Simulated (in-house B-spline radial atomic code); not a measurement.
**Sg⁸⁶⁺: ionisation energy by several methods**

How far do functionals differ on the ionisation energy of Sg⁸⁶⁺? Each run solves Sg⁸⁶⁺ and then the next ion ([Ar] 3d1).

The numbers are computed with in-house B-spline radial atomic code version 1 (non-relativistic, several functionals, spin-polarised, exact exchange averaged over the configuration; spherical all-electron atom at the radial basis limit), except any that are marked as measured or tabulated.

**1. The system**

```
element       : seaborgium (Z = 106)
charge        : +86
electrons     : 20
configuration : [Ar] 3d2
nucleus       : point
```

Outer shells as boxes (Hund's rule):

[Ar] 3d2
```
[Ar] core
3d [↑ ][↑ ][  ][  ][  ]
```

Where spins are not typed, each open shell is filled with up spins first.

**2. TPSSh, a global hybrid**

Settings of the run:

```ini
Z = 106
electrons = 20.0
configuration = [Ar] 3d2
hamiltonian = nr
method = tpssh
spin_polarised = True
exact_exchange = averaged over the configuration
```

On the command line:

```sh
$ python run_scf.py task.json out
```

The settings of every run stand in task.json; they run in order.

From the run's result record (rounded, not every field):

```text
{
  "status": "converged",
  "scf [iteration, energy, orbital gradient]": [
    [1, -26533.0497789, 0.172],
    [2, -26533.052296, 0.00134],
    [3, -26533.0522963, 0.000658],
    [4, -26533.0522963, 0.000324],
    [5, -26533.0522963, 9.48e-06],
    [6, -26533.0522963, 2.35e-07]
  ],
  "energy [hartree]": {"total": -26533.0522963, "kinetic": 26532.0252358, "nuclear": -55169.4200727, "coulomb": 2358.63219882, "exact_exchange": -24.7741498102, "xc": -229.515508407},
  "orbitals [hartree, bohr; first row names the columns]": [
    ["name", "occ", "eps", "<r>", "<r^2>", "<1/r>", "r_max", "density_at_nucleus", "spin_orbit_zeta"],
    ["1s up", 1.0, -5242.3227, 0.014247, 0.00027107, 105.46, 0.0094668, 375320.0, "-"],
    ["1s down", 1.0, -5242.3169, 0.014247, 0.00027107, 105.46, 0.0094668, 375320.0, "-"],
    ["2s up", 1.0, -1160.1323, 0.058851, 0.004049, 25.369, 0.050813, 43369.0, "-"],
    ["2s down", 1.0, -1159.3643, 0.058828, 0.004046, 25.383, 0.0508, 43418.0, "-"],
    ["2p up", 3.0, -1137.7957, 0.049549, 0.00296, 25.362, 0.039267, "-", 122.75],
    ["2p down", 3.0, -1137.2059, 0.049524, 0.0029568, 25.374, 0.039249, "-", 122.89],
    ["3s up", 1.0, -475.16405, 0.13813, 0.021665, 10.721, 0.13194, 11596.0, "-"],
    ["3s down", 1.0, -474.52935, 0.13824, 0.021699, 10.705, 0.132, 11557.0, "-"],
    ["3p up", 3.0, -465.79787, 0.12982, 0.019405, 10.675, 0.12282, "-", 32.45],
    ["3p down", 3.0, -465.02912, 0.12996, 0.019444, 10.658, 0.1229, "-", 32.327],
    ["3d up", 2.0, -450.9156, 0.11097, 0.014149, 10.581, 0.094265, "-", 5.7162]
  ],
  "sum_r [bohr^k]": {"-1": 520.4662, "1": 1.721013, "2": 0.2145939},
  "density_at_nucleus [bohr^-3]": 860583.6,
  "spin_density_at_nucleus [bohr^-3]": -11.974,
  "mass_velocity [hartree]": -10760.09,
  "darwin [hartree]": 7630.438,
  "radius_at_0.001 [bohr]": 0.4279,
  "radius_enclosing_fraction [bohr]": {"0.5": 0.07437, "0.9": 0.1665, "0.99": 0.2367},
  "slater [hartree]": {
    "F0(3p up,3p up)": 6.9208,
    "F2(3p up,3p up)": 3.4816,
    "F0(3p up,3p down)": 6.917,
    "F2(3p up,3p down)": 3.4805,
    "F0(3p up,3d up)": 7.366,
    "F2(3p up,3d up)": 3.4976,
    "G1(3p up,3d up)": 3.4847,
    "G3(3p up,3d up)": 2.4006,
    "F0(3p down,3p down)": 6.9132,
    "F2(3p down,3p down)": 3.4794,
    "F0(3p down,3d up)": 7.3614,
    "F2(3p down,3d up)": 3.4954,
    "F0(3d up,3d up)": 8.1451,
    "F2(3d up,3d up)": 4.2593,
    "F4(3d up,3d up)": 2.7675
  },
  "ionisation_energy [hartree]": 454.298529
}
```

It took 0.36 s on 1 thread, shared host.

The run also solves the next ion with the same method; the record keeps the difference, ionisation_energy. radius_at_0.001 is where the density falls to 0.001 electrons per bohr³. Meta-GGA runs start from a PBE run whose iterations are not counted.

Radial density 4πr²n(r) and radial functions P(r) = rR(r):

| r (bohr) | 4πr²n | 3p down | 3d up |
| --- | --- | --- | --- |
| 0.000848 | 6.497 | 0.0084 | 0.0001 |
| 0.00118 | 11.73 | 0.0159 | 0.0001 |
| 0.00165 | 20.75 | 0.0304 | 0.0004 |
| 0.00231 | 35.38 | 0.0575 | 0.0010 |
| 0.00323 | 56.96 | 0.1070 | 0.0026 |
| 0.00451 | 84.86 | 0.1947 | 0.0067 |
| 0.00629 | 114.0 | 0.3440 | 0.0171 |
| 0.00879 | 134.3 | 0.5857 | 0.0427 |
| 0.0123 | 136.2 | 0.9431 | 0.1036 |
| 0.0171 | 127.8 | 1.3842 | 0.2362 |
| 0.0239 | 136.9 | 1.7948 | 0.5118 |
| 0.0334 | 170.2 | 1.8615 | 1.0154 |
| 0.0467 | 170.0 | 1.1572 | 1.7856 |
| 0.0652 | 111.8 | -0.4772 | 2.6556 |
| 0.0911 | 89.44 | -2.3715 | 3.1527 |
| 0.127 | 95.76 | -3.1080 | 2.7434 |
| 0.178 | 42.63 | -2.1169 | 1.5385 |
| 0.248 | 4.960 | -0.7231 | 0.4800 |
| 0.346 | 0.09600 | -0.1009 | 0.0651 |
| 0.484 | 0.0001525 | -0.0041 | 0.0027 |

On the record's full grid the radial density has clear maxima near r = 0.010, 0.040, 0.11 bohr.

X-ray form factor of the spherical density:

| sinθ/λ (1/Å) | f (electrons) |
| --- | --- |
| 0 | 20.000 |
| 0.1 | 19.984 |
| 0.2 | 19.937 |
| 0.3 | 19.858 |
| 0.4 | 19.749 |
| 0.6 | 19.442 |
| 0.8 | 19.024 |
| 1 | 18.506 |
| 1.4 | 17.222 |
| 1.8 | 15.714 |
| 2.5 | 12.911 |
| 4 | 8.141 |
| 6 | 5.372 |

**3. B3LYP, a global hybrid**

The settings differ from step 2 so:

```diff
@@ -4,3 +4,3 @@
 hamiltonian = nr
-method = tpssh
+method = b3lyp
 spin_polarised = True
```

Results of the run:

```text
{
  "status": "converged",
  "iterations": 7,
  "energy [hartree]": {"total": -26532.6860654, "kinetic": 26531.3289477, "nuclear": -55168.8838195, "coulomb": 2358.18266769, "exact_exchange": -49.5476357267, "xc": -203.766225513},
  "orbitals [hartree, bohr; first row names the columns]": [
    ["name", "occ", "eps", "<r>"],
    ["1s up", 1.0, -5243.266, 0.01425],
    ["1s down", 1.0, -5243.2486, 0.01425],
    ["2s up", 1.0, -1160.9924, 0.05886],
    ["2s down", 1.0, -1160.1306, 0.058837],
    ["2p up", 3.0, -1138.7516, 0.049547],
    ["2p down", 3.0, -1138.0769, 0.049519],
    ["3s up", 1.0, -475.43735, 0.13816],
    ["3s down", 1.0, -474.77207, 0.13827],
    ["3p up", 3.0, -466.11176, 0.12981],
    ["3p down", 3.0, -465.30664, 0.12994],
    ["3d up", 2.0, -451.4011, 0.11092]
  ],
  "sum_r [bohr^k]": {"-1": 520.4612, "1": 1.720892, "2": 0.2145714},
  "ionisation_energy [hartree]": 454.412502
}
```

It took 0.31 s on 1 thread, shared host.

**4. M06-2X, a global hybrid**

The settings differ from step 3 so:

```diff
@@ -4,3 +4,3 @@
 hamiltonian = nr
-method = b3lyp
+method = m062x
 spin_polarised = True
```

Results of the run:

```text
{
  "status": "converged",
  "iterations": 6,
  "energy [hartree]": {"total": -26533.7948458, "kinetic": 26532.3321759, "nuclear": -55170.1637677, "coulomb": 2356.40019835, "exact_exchange": -133.779308985, "xc": -118.584143349},
  "orbitals [hartree, bohr; first row names the columns]": [
    ["name", "occ", "eps", "<r>"],
    ["1s up", 1.0, -5251.4556, 0.014253],
    ["1s down", 1.0, -5251.4398, 0.014253],
    ["2s up", 1.0, -1164.0539, 0.058888],
    ["2s down", 1.0, -1162.7934, 0.058836],
    ["2p up", 3.0, -1141.8378, 0.049543],
    ["2p down", 3.0, -1140.882, 0.049487],
    ["3s up", 1.0, -476.54125, 0.13821],
    ["3s down", 1.0, -475.968, 0.13829],
    ["3p up", 3.0, -467.23806, 0.12977],
    ["3p down", 3.0, -466.31553, 0.12995],
    ["3d up", 2.0, -452.88131, 0.11084]
  ],
  "sum_r [bohr^k]": {"-1": 520.4732, "1": 1.72067, "2": 0.2145212},
  "ionisation_energy [hartree]": 454.574417
}
```

It took 0.37 s on 1 thread, shared host.

**5. All methods side by side**

| method | rung | total energy (hartree) | ΔSCF (eV) | −ε highest (eV) | ΔSCF less tabulated (eV) |
| --- | --- | --- | --- | --- | --- |
| TPSSh | global hybrid | -26533.0523 | 12362.1 | 12270.0 (3d up) | -417.9 |
| B3LYP | global hybrid | -26532.6861 | 12365.2 | 12283.2 (3d up) | -414.8 |
| M06-2X | global hybrid | -26533.7948 | 12369.6 | 12323.5 (3d up) | -410.4 |

**Reading.** Tables give 12780 ± 240 eV (tabulated theoretical; NIST Atomic Spectra Database) for the ionisation energy. M06-2X misses by -410.4 eV, the least, and TPSSh by -417.9 eV (3.3 %), the most. All methods miss on the same side by much the same amount, which points to something that they share. These runs lack relativity altogether, which can outweigh the gaps between the methods, so the nearest may be so by luck. These runs leave out relativity, which matters at this nuclear charge. Open shells are averaged (over orientations, and over spins where the run is restricted), while tables refer to the lowest levels.

Cost against accuracy (CPU time on one thread of a shared host; * marks runs that also wrote radial tables):

| method | CPU time | miss (eV) |
| --- | --- | --- |
| B3LYP* | 0.31 s | -414.8 |
| TPSSh* | 0.36 s | -417.9 |
| M06-2X* | 0.37 s | -410.4 |
